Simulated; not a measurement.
# C₇H₁₀: one molecule under many settings, part 2 of 2

Gaussian basis; the settings change from run to run. The steps go on from the part before.

**7. B3LYP/def2-SVP**

Set apart from the defaults: multiplicity 3, restricted open-shell orbitals, atoms shaken by 0.15 Å, relativity set to scalar, the search for lower states set to off.

File in.yaml:

```yaml
crystal:
  periodic: [false, false, false]
  atoms:
    - {symbol: C, position_ang: [1.314094, 0.697703, -0.536383]}
    - {symbol: C, position_ang: [0.222294, -0.376312, -0.138593]}
    - {symbol: C, position_ang: [0.947885, -1.180715, 0.281797]}
    - {symbol: C, position_ang: [-0.791857, -0.321377, -0.973852]}
    - {symbol: C, position_ang: [-1.890726, 0.082486, -0.422084]}
    - {symbol: C, position_ang: [-1.754308, 0.574585, 1.089793]}
    - {symbol: C, position_ang: [-0.301567, 0.393925, 1.174156]}
    - {symbol: H, position_ang: [2.362401, 0.945565, -0.234696]}
    - {symbol: H, position_ang: [1.503220, 0.319493, -1.622426]}
    - {symbol: H, position_ang: [1.004723, 1.976204, -0.673773]}
    - {symbol: H, position_ang: [1.189490, -1.949290, -1.308405]}
    - {symbol: H, position_ang: [0.147100, -2.342119, 0.492234]}
    - {symbol: H, position_ang: [1.807874, -1.361855, 0.721949]}
    - {symbol: H, position_ang: [-0.809317, -0.242855, -1.985028]}
    - {symbol: H, position_ang: [-2.964224, 0.576378, -0.239315]}
    - {symbol: H, position_ang: [-1.850851, 1.093475, 2.159855]}
    - {symbol: H, position_ang: [0.463667, 0.780170, 2.292629]}
basis:
  gaussian: {orbitals: def2-SVP}
magnetization: {spin_polarized: false, initial_magnetization: 2}
hamiltonian: {xc: {name: B3LYP}, pseudopotentials: {relativity: scalar}}
scf: {lower_state_search: off}
output: {forces: true}
```

Started as:

```sh
$ dft run in.yaml --threads 2 --pin off --events-out ev --progress --plain --max-ram 22528MiB --backend cpu
```

Standard output:

```text
Functional definition: B3LYP
  name "B3LYP"
  cite "Stephens, Devlin, Chabalowski & Frisch, J. Phys. Chem. 98, 11623 (1994) doi:10.1021/j100096a001"
  cite "Becke, Phys. Rev. A 38, 3098 (1988) doi:10.1103/PhysRevA.38.3098"
  cite "Lee, Yang & Parr, Phys. Rev. B 37, 785 (1988) doi:10.1103/PhysRevB.37.785"
  cite "Vosko, Wilk & Nusair, Can. J. Phys. 58, 1200 (1980) doi:10.1139/p80-159"
  parameter a0 = 0.2
  parameter ax = 0.72
  parameter ac = 0.81
  exchange = (1 - a0 - ax)*slater_x + ax*b88_x + a0*exact_x
  correlation = (1 - ac)*vwn_rpa_c + ac*lyp_c
these checks for a lower state are left out or cut short: stability, starts, cluster_reference, orbital_swaps, neighbouring_geometries, increment
1541 factors; integrals over basis functions are off by at most 1.1e-3 eV
mean field evaluation 1: about -7381.0413 eV, gradient 7.7e1 eV
mean field evaluation 2: about -7381.4798 eV, gradient 7.7e1 eV
mean field evaluation 4: about -7397.9516 eV, gradient 2.6e1 eV
mean field evaluation 8: about -7400.2191 eV, gradient 2.4e0 eV
mean field evaluation 16: about -7400.4325 eV, gradient 1.7e0 eV
mean field -7400.48765955 eV, -271.9629052579 hartree, gradient 2.3e-6 eV, S^2 2.000000; 0 other end points of the search recorded, 0 dependent functions left out
the calculation of the forces begins
reference -7400.48793384 eV, -271.9629153377 hartree; 27, 25 occupied and 121, 123 virtual orbitals, 1541 factors
Total energy: -7400.48793384 eV, -271.9629153377 hartree
Relativity: scalar
Atom 0 at     1.314094     0.697703    -0.536383 Å, force     0.815567     5.398508    -5.344963 eV/Å
Atom 1 at     0.222294    -0.376312    -0.138593 Å, force    -3.156221    18.754385    -0.463603 eV/Å
Atom 2 at     0.947885    -1.180715     0.281797 Å, force     4.839622   -20.581917     8.252524 eV/Å
Atom 3 at    -0.791857    -0.321377    -0.973852 Å, force    -5.382517    -0.691232    -3.611642 eV/Å
Atom 4 at    -1.890726     0.082486    -0.422084 Å, force    -7.950545     4.674952     6.569968 eV/Å
Atom 5 at    -1.754308     0.574585     1.089793 Å, force     8.245110    -1.549796     1.840609 eV/Å
Atom 6 at    -0.301567     0.393925     1.174156 Å, force    -1.768690     1.791378     4.055851 eV/Å
Atom 7 at     2.362401     0.945565    -0.234696 Å, force    -0.649924    -1.426071     1.257144 eV/Å
Atom 8 at     1.503220     0.319493    -1.622426 Å, force     0.024016     1.082030     1.172602 eV/Å
Atom 9 at     1.004723     1.976204    -0.673773 Å, force    -0.027582    -3.750496     0.265870 eV/Å
Atom 10 at     1.189490    -1.949290    -1.308405 Å, force     0.086471    -1.076468    -1.709038 eV/Å
Atom 11 at     0.147100    -2.342119     0.492234 Å, force     2.432779     2.307312    -0.514162 eV/Å
Atom 12 at     1.807874    -1.361855     0.721949 Å, force     4.430192    -0.048135     2.082375 eV/Å
Atom 13 at    -0.809317    -0.242855    -1.985028 Å, force     0.690757    -0.683948    -3.556199 eV/Å
Atom 14 at    -2.964224     0.576378    -0.239315 Å, force     1.429894    -1.700476    -3.720848 eV/Å
Atom 15 at    -1.850851     1.093475     2.159855 Å, force    -1.871213    -0.848016    -2.730155 eV/Å
Atom 16 at     0.463667     0.780170     2.292629 Å, force    -2.187714    -1.652009    -3.846331 eV/Å
Dipole moment:     0.130243     0.319220     0.158726 e Å
Checks for a lower state left out: stability, starts, cluster_reference, orbital_swaps, neighbouring_geometries, increment
```

It took 7 s on 2 threads of AMD EPYC 7R13, shared host.

Largest force 22.697 eV/Å, dipole 1.82 D.

**8. B3LYP5/STO-3G**

Set apart from the defaults: unrestricted orbitals, a grid of angular degree 47.

File in.yaml:

```yaml
crystal:
  periodic: [false, false, false]
  atoms:
    - {symbol: C, position_ang: [1.301815, 0.882848, -0.730853]}
    - {symbol: C, position_ang: [0.296527, -0.077392, -0.086069]}
    - {symbol: C, position_ang: [0.925157, -1.464548, 0.084609]}
    - {symbol: C, position_ang: [-0.973964, -0.151821, -0.887020]}
    - {symbol: C, position_ang: [-2.009202, 0.270017, -0.150347]}
    - {symbol: C, position_ang: [-1.524362, 0.652897, 1.175777]}
    - {symbol: C, position_ang: [-0.200745, 0.458799, 1.227871]}
    - {symbol: H, position_ang: [2.196156, 0.975742, -0.109388]}
    - {symbol: H, position_ang: [1.610201, 0.513006, -1.712081]}
    - {symbol: H, position_ang: [0.864871, 1.875128, -0.857599]}
    - {symbol: H, position_ang: [1.227801, -1.870188, -0.884183]}
    - {symbol: H, position_ang: [0.217716, -2.157818, 0.543417]}
    - {symbol: H, position_ang: [1.813751, -1.407447, 0.718513]}
    - {symbol: H, position_ang: [-1.005061, -0.502477, -1.910938]}
    - {symbol: H, position_ang: [-3.042533, 0.325188, -0.468446]}
    - {symbol: H, position_ang: [-2.149159, 1.030692, 1.975092]}
    - {symbol: H, position_ang: [0.451032, 0.647383, 2.071646]}
basis:
  gaussian: {orbitals: STO-3G, final_grid: {core_spheres: 20, valence_spheres: 16, degree: 47}}
magnetization: {spin_polarized: true, initial_magnetization: 0}
hamiltonian: {xc: {name: B3LYP5}}
output: {forces: true}
```

Same command.

Standard output:

```text
Functional definition: B3LYP5
  name "B3LYP5"
  cite "Stephens, Devlin, Chabalowski & Frisch, J. Phys. Chem. 98, 11623 (1994) doi:10.1021/j100096a001"
  cite "Becke, Phys. Rev. A 38, 3098 (1988) doi:10.1103/PhysRevA.38.3098"
  cite "Lee, Yang & Parr, Phys. Rev. B 37, 785 (1988) doi:10.1103/PhysRevB.37.785"
  cite "Vosko, Wilk & Nusair, Can. J. Phys. 58, 1200 (1980) doi:10.1139/p80-159"
  parameter a0 = 0.2
  parameter ax = 0.72
  parameter ac = 0.81
  exchange = (1 - a0 - ax)*slater_x + ax*b88_x + a0*exact_x
  correlation = (1 - ac)*vwn5_c + ac*lyp_c
639 factors; integrals over basis functions are off by at most 4.2e-5 eV
mean field evaluation 1: about -7326.2098 eV, gradient 5.3e0 eV
mean field evaluation 2: about -7326.3019 eV, gradient 4.1e0 eV
mean field evaluation 4: about -7326.3894 eV, gradient 8.9e-1 eV
mean field evaluation 8: about -7326.2867 eV, gradient 7.6e-3 eV
mean field -7326.28674536 eV, -269.2360719564 hartree, gradient 7.6e-6 eV, S^2 0.000000; 0 other end points of the search recorded, 0 dependent functions left out
the calculation of the forces begins
reference -7326.28698093 eV, -269.2360806135 hartree; 26, 26 occupied and 19, 19 virtual orbitals, 639 factors
Total energy: -7326.28698093 eV, -269.2360806135 hartree
Atom 0 at     1.301815     0.882848    -0.730853 Å, force     0.706097     0.559775    -0.419773 eV/Å
Atom 1 at     0.296527    -0.077392    -0.086069 Å, force     0.392918    -0.102897    -0.113926 eV/Å
Atom 2 at     0.925157    -1.464548     0.084609 Å, force     0.476517    -0.868111     0.076409 eV/Å
Atom 3 at    -0.973964    -0.151821    -0.887020 Å, force    -0.623066    -0.177983    -0.799595 eV/Å
Atom 4 at    -2.009202     0.270017    -0.150347 Å, force    -0.561389    -0.059791    -0.431334 eV/Å
Atom 5 at    -1.524362     0.652897     1.175777 Å, force    -0.168591     0.250530     0.643246 eV/Å
Atom 6 at    -0.200745     0.458799     1.227871 Å, force     0.025268     0.333746     0.973005 eV/Å
Atom 7 at     2.196156     0.975742    -0.109388 Å, force     0.273228     0.040723     0.203639 eV/Å
Atom 8 at     1.610201     0.513006    -1.712081 Å, force     0.083801    -0.108878    -0.314500 eV/Å
Atom 9 at     0.864871     1.875128    -0.857599 Å, force    -0.142892     0.338987    -0.045629 eV/Å
Atom 10 at     1.227801    -1.870188    -0.884183 Å, force     0.079903    -0.132926    -0.306123 eV/Å
Atom 11 at     0.217716    -2.157818     0.543417 Å, force    -0.235821    -0.240142     0.155551 eV/Å
Atom 12 at     1.813751    -1.407447     0.718513 Å, force     0.269351     0.016667     0.212016 eV/Å
Atom 13 at    -1.005061    -0.502477    -1.910938 Å, force     0.026167    -0.185319    -0.521380 eV/Å
Atom 14 at    -3.042533     0.325188    -0.468446 Å, force    -0.583469     0.047473    -0.132805 eV/Å
Atom 15 at    -2.149159     1.030692     1.975092 Å, force    -0.383733     0.205186     0.413467 eV/Å
Atom 16 at     0.451032     0.647383     2.071646 Å, force     0.365710     0.082961     0.407733 eV/Å
Dipole moment:     0.108665    -0.028408    -0.031527 e Å
```

Wall time 3.7 s (2 threads of AMD EPYC 7R13, shared host).

Largest force 1.029 eV/Å, dipole 0.56 D, ⟨S²⟩ 0.000.

**9. B97M-V/def2-TZVPP**

Options: high accuracy.

in.yaml, as its differences from that of step 8:

```diff
@@ -21,5 +21,5 @@
 basis:
-  gaussian: {orbitals: STO-3G, final_grid: {core_spheres: 20, valence_spheres: 16, degree: 47}}
-magnetization: {spin_polarized: true, initial_magnetization: 0}
-hamiltonian: {xc: {name: B3LYP5}}
+  gaussian: {orbitals: def2-TZVPP}
+hamiltonian: {xc: {name: B97M-V}}
+accuracy: high
 output: {forces: true}
```

Started as:

```sh
$ dft run in.yaml --threads 2 --pin off --events-out ev --progress --plain --max-ram 22528MiB --backend cuda --devices 0, --max-vram 18GiB
```

Standard output:

```text
Functional definition: B97M-V
  name "B97M-V"
  cite "Mardirossian & Head-Gordon, J. Chem. Phys. 142, 074111 (2015) doi:10.1063/1.4907719"
  cite "Becke, J. Chem. Phys. 107, 8554 (1997) doi:10.1063/1.475007"
  cite "Vydrov & Van Voorhis, J. Chem. Phys. 133, 244103 (2010) doi:10.1063/1.3521275"
  # Of w^i u^j: cxij and so on, Table III.
  parameter cx00 = 1.000
  parameter cx01 = 1.308
  parameter cx02 = 1.901
  parameter cx10 = 0.416
  parameter cx11 = 3.070
  parameter css00 = 1.000
  parameter css02 = -1.855
  parameter css10 = -5.668
  parameter css32 = -20.497
  parameter css42 = -20.364
  parameter cos00 = 1.000
  parameter cos01 = 1.573
  parameter cos03 = -6.298
  parameter cos10 = 2.535
  parameter cos32 = -6.427
  parameter b = 6.0
  parameter c = 0.01
  gx(w, u) = cx00 + cx01*u + cx02*u^2 + (cx10 + cx11*u)*w
  gss(w, u) = css00 + css02*u^2 + css10*w + (css32*w^3 + css42*w^4)*u^2
  gos(w, u) = cos00 + cos01*u + cos03*u^3 + cos10*w + cos32*w^3*u^2
  exchange = spin_sum(e_x_unif_s*gx(b97_w, b97_u_x))
  correlation = spin_sum(e_c_pw_mod_same_spin*gss(b97_w, b97_u_same))
      + integral(e_c_pw_mod_opposite_spin*gos(b97_w_opposite, b97_u_opposite)) + vv10(b, c)
6438 factors; integrals over basis functions are off by at most 4.4e-8 eV
mean field evaluation 1: about -7408.4331 eV, gradient 7.9e1 eV
mean field evaluation 2: about -7386.7387 eV, gradient 1.2e2 eV
mean field evaluation 4: about -7424.1299 eV, gradient 1.1e1 eV
mean field evaluation 8: about -7424.4341 eV, gradient 1.0e0 eV
mean field evaluation 16: about -7424.4363 eV, gradient 2.3e-4 eV
mean field -7424.43628685 eV, -272.8430010782 hartree, gradient 5.4e-8 eV, S^2 0.000000; 0 other end points of the search recorded, 0 dependent functions left out
the calculation of the forces begins
reference -7424.43629427 eV, -272.8430013506 hartree; 26, 26 occupied and 331, 331 virtual orbitals, 6438 factors
Total energy: -7424.43629427 eV, -272.8430013506 hartree
Atom 0 at     1.301815     0.882848    -0.730853 Å, force     0.055558     0.043371    -0.032835 eV/Å
Atom 1 at     0.296527    -0.077392    -0.086069 Å, force    -0.013445     0.003356     0.003956 eV/Å
Atom 2 at     0.925157    -1.464548     0.084609 Å, force     0.037505    -0.067331     0.005714 eV/Å
Atom 3 at    -0.973964    -0.151821    -0.887020 Å, force    -0.005705    -0.041524    -0.121540 eV/Å
Atom 4 at    -2.009202     0.270017    -0.150347 Å, force    -0.107183     0.020619     0.009787 eV/Å
Atom 5 at    -1.524362     0.652897     1.175777 Å, force    -0.093128     0.031832     0.048399 eV/Å
Atom 6 at    -0.200745     0.458799     1.227871 Å, force     0.075933     0.022709     0.101137 eV/Å
Atom 7 at     2.196156     0.975742    -0.109388 Å, force    -0.153863    -0.012608    -0.112286 eV/Å
Atom 8 at     1.610201     0.513006    -1.712081 Å, force    -0.050411     0.069083     0.170660 eV/Å
Atom 9 at     0.864871     1.875128    -0.857599 Å, force     0.090359    -0.180891     0.019194 eV/Å
Atom 10 at     1.227801    -1.870188    -0.884183 Å, force    -0.050925     0.066186     0.171703 eV/Å
Atom 11 at     0.217716    -2.157818     0.543417 Å, force     0.138825     0.120951    -0.085677 eV/Å
Atom 12 at     1.813751    -1.407447     0.718513 Å, force    -0.154367    -0.015521    -0.111265 eV/Å
Atom 13 at    -1.005061    -0.502477    -1.910938 Å, force     0.021822     0.065208     0.197901 eV/Å
Atom 14 at    -3.042533     0.325188    -0.468446 Å, force     0.204924    -0.007474     0.072926 eV/Å
Atom 15 at    -2.149159     1.030692     1.975092 Å, force     0.117398    -0.076609    -0.166498 eV/Å
Atom 16 at     0.451032     0.647383     2.071646 Å, force    -0.113297    -0.041358    -0.171276 eV/Å
Dipole moment:     0.076467    -0.019995    -0.022184 e Å
```

Wall time 15 s (1 × H100 (card shared with other runs) with 2 threads of AMD EPYC 7R13, shared host); peak host memory 1.8 GiB.

Largest force 0.218 eV/Å, dipole 0.39 D.

**10. r2SCAN0/aug-cc-pVDZ**

Options: D3(BJ) with three-body dispersion.

in.yaml, as its differences from that of step 9:

```diff
@@ -21,5 +21,4 @@
 basis:
-  gaussian: {orbitals: def2-TZVPP}
-hamiltonian: {xc: {name: B97M-V}}
-accuracy: high
+  gaussian: {orbitals: aug-cc-pVDZ}
+hamiltonian: {xc: {name: r2SCAN0}, dispersion: d3bjatm}
 output: {forces: true}
```

Started as:

```sh
$ dft run in.yaml --threads 2 --pin off --events-out ev --progress --plain --max-ram 22528MiB --backend cpu
```

Standard output:

```text
Functional definition: r2SCAN0
  name "r2SCAN0"
  cite "Bursch, Neugebauer, Ehlert & Grimme, J. Chem. Phys. 156, 134105 (2022) doi:10.1063/5.0086040"
  cite "Furness, Kaplan, Ning, Perdew & Sun, J. Phys. Chem. Lett. 11, 8208 (2020) doi:10.1021/acs.jpclett.0c02405"
  cite "Furness, Kaplan, Ning, Perdew & Sun, J. Phys. Chem. Lett. 11, 9248 (2020) doi:10.1021/acs.jpclett.0c03077"
  parent r2scan
  parameter a = 0.25
  parameter k0 = 0.174
  parameter k1 = 0.065
  parameter a1 = 4.9479
  exchange = (1 - a)*r2scan_x(k0 = k0, k1 = k1, a1 = a1) + a*exact_x
  correlation = r2scan_c
2254 factors; their error is unknown
mean field evaluation 1: about -7402.5527 eV, gradient 7.4e1 eV
mean field evaluation 2: about -7396.3674 eV, gradient 8.9e1 eV
mean field evaluation 4: about -7416.7712 eV, gradient 6.4e0 eV
mean field evaluation 8: about -7416.8815 eV, gradient 3.5e-1 eV
mean field evaluation 16: about -7416.8728 eV, gradient 1.4e-4 eV
mean field -7416.87281689 eV, -272.5650486837 hartree, gradient 8.1e-6 eV, S^2 0.000000; 0 other end points of the search recorded, 0 dependent functions left out
the calculation of the forces begins
reference -7416.87285137 eV, -272.5650499509 hartree; 26, 26 occupied and 225, 225 virtual orbitals, 2254 factors
Total energy: -7417.01633817 eV, -272.5703229934 hartree
Atom 0 at     1.301815     0.882848    -0.730853 Å, force    -0.007101    -0.003970     0.003743 eV/Å
Atom 1 at     0.296527    -0.077392    -0.086069 Å, force     0.070214    -0.018525    -0.020306 eV/Å
Atom 2 at     0.925157    -1.464548     0.084609 Å, force    -0.005555     0.007683    -0.000203 eV/Å
Atom 3 at    -0.973964    -0.151821    -0.887020 Å, force     0.191819    -0.074425    -0.125082 eV/Å
Atom 4 at    -2.009202     0.270017    -0.150347 Å, force    -0.197829     0.054119     0.064375 eV/Å
Atom 5 at    -1.524362     0.652897     1.175777 Å, force    -0.202475     0.050566     0.051847 eV/Å
Atom 6 at    -0.200745     0.458799     1.227871 Å, force     0.237902    -0.038269     0.000348 eV/Å
Atom 7 at     2.196156     0.975742    -0.109388 Å, force     0.040002    -0.004241     0.042249 eV/Å
Atom 8 at     1.610201     0.513006    -1.712081 Å, force     0.006571    -0.030649    -0.049208 eV/Å
Atom 9 at     0.864871     1.875128    -0.857599 Å, force    -0.031662     0.052936    -0.003706 eV/Å
Atom 10 at     1.227801    -1.870188    -0.884183 Å, force     0.010034    -0.008761    -0.056776 eV/Å
Atom 11 at     0.217716    -2.157818     0.543417 Å, force    -0.045400    -0.032867     0.026088 eV/Å
Atom 12 at     1.813751    -1.407447     0.718513 Å, force     0.043477     0.017633     0.034662 eV/Å
Atom 13 at    -1.005061    -0.502477    -1.910938 Å, force    -0.008125    -0.035594    -0.106146 eV/Å
Atom 14 at    -3.042533     0.325188    -0.468446 Å, force    -0.104085     0.004743    -0.034525 eV/Å
Atom 15 at    -2.149159     1.030692     1.975092 Å, force    -0.061293     0.038521     0.082490 eV/Å
Atom 16 at     0.451032     0.647383     2.071646 Å, force     0.063506     0.021104     0.090149 eV/Å
Dipole moment:     0.089128    -0.023305    -0.025858 e Å
```

Run time: 15 s. Hardware: 2 threads of AMD EPYC 7R13, shared host.

Largest force 0.241 eV/Å, dipole 0.46 D.

**11. All runs side by side**

| level | charge | multiplicity | geometry | functions | energy (eV) | time |
| --- | --- | --- | --- | --- | --- | --- |
| HSE06/aug-pcseg-2 | 0 | 1 | relaxed | 552 | -7414.367 | 4.4 s |
| B97/def2-TZVPD | 0 | 1 | relaxed, point charge | 349 | -7421.445 | 4.3 s |
| BLYP/def2-SVP | 0 | 1 | relaxed | 148 | -7411.493 | 2.5 s |
| BHLYP/6-31G | 0 | 1 | scaled, point charge | 83 | -7410.880 | 2.8 s |
| r2SCAN0/x2c-TZVPPall | 0 | 3 | relaxed | 357 | -7418.851 | 13 s |
| B3LYP/def2-SVP | 0 | 3 | shaken | 148 | -7400.488 | 7 s |
| B3LYP5/STO-3G | 0 | 1 | relaxed | 45 | -7326.287 | 3.7 s |
| B97M-V/def2-TZVPP | 0 | 1 | relaxed | 357 | -7424.436 | 15 s |
| r2SCAN0/aug-cc-pVDZ | 0 | 1 | relaxed | 251 | -7417.016 | 15 s |

**12. Outcome**

The summary covers parts 1 to 2.

| quantity | value |
| --- | --- |
| runs | 9 |
| quickest | BLYP/def2-SVP, 2.5 s |
| slowest | r2SCAN0/aug-cc-pVDZ, 15 s |
| spread of total energies, same state and geometry | 98.1 eV |
| dipole, same state and geometry | 0.39 to 0.56 D |

**Reading.** Run time spans a factor of 6, from BLYP/def2-SVP to r2SCAN0/aug-cc-pVDZ. The jobs differ in tasks and options as well as level. The totals spread over 98 eV; they can't be compared across methods or bases. At the PBE0-D4/def2-TZVP geometry and in the same state, runs without warnings or point charges leave forces up to 1.03 eV/Å (B3LYP5/STO-3G). At that geometry and state the dipole changes by 42 % between the lowest and highest value.
